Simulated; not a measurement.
# GeH₂ (triplet): trial inputs and their diagnosis at distance Ge1–H2 = 1.235 Å

3 inputs are run for GeH₂ (triplet) as typed; the log has to tell whether the result can be used and what must change.

Method: the settings change from run to run; program: unnamed code, Gaussian basis.

21 further runs of the same task are left out: 17 that didn't finish, 4 set aside as unsound or not needed.

## 1. The geometry

The geometry derives from a PBE0/def2-TZVP stationary point (not a proven minimum). One bond is set to the value named and the two fragments are kept rigid. No spin-orbit coupling is included. 

3 atoms, charge 0, spin multiplicity 3.

Atoms are counted from 1 here; the program's logs count them from 0.

Bond lengths: Ge1–H2 1.235 Å, Ge1–H3 1.541 Å. Angles: H2–Ge1–H3 120.0°.

## 2. Input 1

in.yaml

```yaml
crystal:
  periodic: [false, false, false]
  atoms:
    - {symbol: Ge, position_ang: [0.000000, -0.018726, -0.003573]}
    - {symbol: H, position_ang: [0.000000, 0.598415, -1.073322]}
    - {symbol: H, position_ang: [0.000000, 0.751093, 1.330828]}
basis:
  gaussian: {orbitals: cc-pVDZ}
magnetization: {spin_polarized: false, initial_magnetization: 2}
correlation: {method: mp4, electrons: valence}
```

Command:

```
$ dft run in.yaml --threads 1 --pin off --events-out ev --progress --plain --max-ram 2393MiB
```

What it wrote:

```text
Error: YAML parse error: error: line 10 column 23: unknown variant `mp4`, expected one of mp2, rpa, ccsd, ccsd_t, bccd, bccd_t, ccsdt, ccsdt_q, ccsdt_q_b, ccsdtq, fci, sc_nevpt2, fic_nevpt4_sd, fic_mrcisd_q, fic_mrcisd_q_relaxed
  --> <input>:10:23
   |
 8 |   gaussian: {orbitals: cc-pVDZ}
 9 | magnetization: {spin_polarized: false, initial_magnetization: 2}
10 | correlation: {method: mp4, electrons: valence}
   |                       ^ unknown variant `mp4`, expected one of mp2, rpa, ccsd, ccsd_t, bccd, bccd_t, ccsdt, ccsdt_q, ccsdt_q_b, ccsdtq, fci, sc_nevpt2, fic_nevpt4_sd, fic_mrcisd_q, fic_mrcisd_q_relaxed
```

Run time: 0.03 s. Hardware: 1 thread of Arm Neoverse V1, shared host.

**Diagnosis.** The run was refused. The method's name isn't one that the program knows. Cure: name one from the list in the message.

## 3. Input 2

in.yaml

```yaml
crystal:
  periodic: [false, false, false]
  atoms:
    - {symbol: Ge, position_ang: [0.000000, -0.009910, -0.001891]}
    - {symbol: H, position_ang: [0.000000, 0.316681, -0.568002]}
    - {symbol: H, position_ang: [0.000000, 0.397478, 0.704274]}
basis:
  gaussian: {orbitals: cc-pVDZ}
magnetization: {spin_polarized: false, initial_magnetization: 2}
correlation: {method: sc_nevpt2, electrons: outside_noble_gas, active_space: {window: {electrons: 4, orbitals: 6}}}
accuracy: high
output: {forces: true}
```

The command is unchanged.

What it wrote, cut to the lines that bear on the results:

```text
Functional definition: HF
  name "HF"
  cite "Fock, Z. Phys. 61, 126 (1930) doi:10.1007/BF01340294"
  parent pbe
[...]
716 factors; integrals over basis functions are off by at most 4.4e-9 eV
[...]
mean field -56448.70400148 eV, -2074.4516097484 hartree, gradient 8.3e-9 eV, S^2 2.000000; 0 other end points of the search recorded, 0 dependent functions left out
reference -56448.70400148 eV, -2074.4516097484 hartree; 18, 16 occupied and 19, 21 virtual orbitals, 716 factors
state -56449.43303750 eV, -2074.4784013282 hartree
state -56449.43303750 eV, -2074.4784013282 hartree; corrected -56450.78198495 eV, -2074.5279742328 hartree
state -56449.41784628 eV, -2074.4778430611 hartree
state -56449.41784628 eV, -2074.4778430611 hartree; corrected -56450.79370637 eV, -2074.5284049868 hartree
state -56449.41784628 eV, -2074.4778430611 hartree; corrected -56450.79370637 eV, -2074.5284049868 hartree
[...]
WARN: the results are in doubt because another end's mean lies 0.015 eV lower, and its corrected mean 0.012 eV higher
Total energy: -56450.79370637 eV, -2074.5284049868 hartree
Atom 0 at     0.000000    -0.009910    -0.001891 Å, force    -0.000000  -128.872091    81.519928 eV/Å
Atom 1 at     0.000000     0.316681    -0.568002 Å, force     0.000000    87.690578  -156.547678 eV/Å
Atom 2 at     0.000000     0.397478     0.704274 Å, force    -0.000000    41.181513    75.027749 eV/Å
Dipole moment:    -0.000000     0.076845     0.008256 e Å
In doubt: another end's mean lies 0.015 eV lower, and its corrected mean 0.012 eV higher
```

Run time: 4.1 s. Hardware: 1 thread of Arm Neoverse V1, shared host.

**Diagnosis.** The run converged, which proves nothing about the input. The coordinates are scaled by the bohr-ångström factor. The shortest distance is 0.65 Å, against 1.24 Å in the geometry of step 1. Its energy belongs to another geometry. Cure: restore the coordinates in ångström.

## 4. Input 3

in.yaml

```yaml
crystal:
  periodic: [false, false, false]
  atoms:
    - {symbol: Ge, position_ang: [0.000000, 0.898415, -1.073322]}
    - {symbol: H, position_ang: [0.000000, 0.598415, -1.073322]}
    - {symbol: H, position_ang: [0.000000, 0.751093, 1.330828]}
basis:
  gaussian: {orbitals: "6-31G*", fitting: {mean_field: def2-universal-jkfit}}
magnetization: {spin_polarized: false, initial_magnetization: 2}
correlation: {method: ccsd, electrons: all}
output: {forces: true}
```

The command is unchanged.

What it wrote, cut to the lines that bear on the results:

```text
Functional definition: HF
  name "HF"
  cite "Fock, Z. Phys. 61, 126 (1930) doi:10.1007/BF01340294"
  parent pbe
[...]
302 factors; integrals over basis functions are off by at most 1.6e-1 eV
[...]
mean field -56205.67007946 eV, -2065.5202778487 hartree, gradient 2.5e-6 eV, S^2 2.000000; 5 other end points of the search recorded, 0 dependent functions left out
[...]
determinant -56205.67007946 eV, -2065.5202778487 hartree, with singles and doubles -56213.97092017 eV, -2065.8253281182 hartree
determinant -56204.71641416 eV, -2065.4852312954 hartree, with singles and doubles -56212.10685804 eV, -2065.7568250984 hartree
determinant -56204.55629693 eV, -2065.4793470957 hartree, with singles and doubles -56212.23514131 eV, -2065.7615394218 hartree
determinant -56203.96019077 eV, -2065.4574405983 hartree, with singles and doubles -56211.41747344 eV, -2065.7314906815 hartree
[...]
determinant -56205.47940752 eV, -2065.5132707842 hartree, with singles and doubles -56213.96444200 eV, -2065.8250900499 hartree
determinant -56205.67007946 eV, -2065.5202778487 hartree, with singles and doubles -56213.96659880 eV, -2065.8251693106 hartree
unrestricted determinant -56206.67080164 eV, -2065.5570537105 hartree, S^2 2.7065
reference -56205.67007946 eV, -2065.5202778487 hartree; 18, 16 occupied and 21, 23 virtual orbitals, 302 factors
second order -7.80606964 eV of doubles, -0.07344150 eV of singles
cycle   1  -8.29651880 eV  change    5.4e-7 eV  update   1.7e-6
cycle   2  -8.29651855 eV  change    2.5e-7 eV  update   1.2e-6
[...]
Total energy: -56213.96659801 eV, -2065.8251692819 hartree
Atom 0 at     0.000000     0.898415    -1.073322 Å, force     0.000000  2292.889000     2.965683 eV/Å
Atom 1 at     0.000000     0.598415    -1.073322 Å, force    -0.000000 -2293.141856    -1.119967 eV/Å
Atom 2 at     0.000000     0.751093     1.330828 Å, force     0.000000     0.252856    -1.845716 eV/Å
Dipole moment:     0.000000     0.000325    -0.164805 e Å
```

Run time: 15 s. Hardware: 1 thread of Arm Neoverse V1, shared host.

What is wrong: The run converged, which proves nothing about the input. One atom lies on top of another. The shortest distance is 0.30 Å, against 1.24 Å in the geometry of step 1. Its energy belongs to another geometry. Cure: restore its position.

## 5. Summary

```csv
input,level,ended,cause,time
1,'mp4'/cc-pVDZ,refused,the method's name isn't one that the program knows,0.03 s
2,"NEVPT2(4,6)/cc-pVDZ",converged,the coordinates are scaled by the bohr-ångström factor,4.1 s
3,CCSD on ROHF/6-31G*,converged,one atom lies on top of another,15 s
```

1 refused, 2 converged. The input that converges on a wrong geometry or spin is the dangerous one: no error points at it, so geometry and ⟨S²⟩ have to be checked.
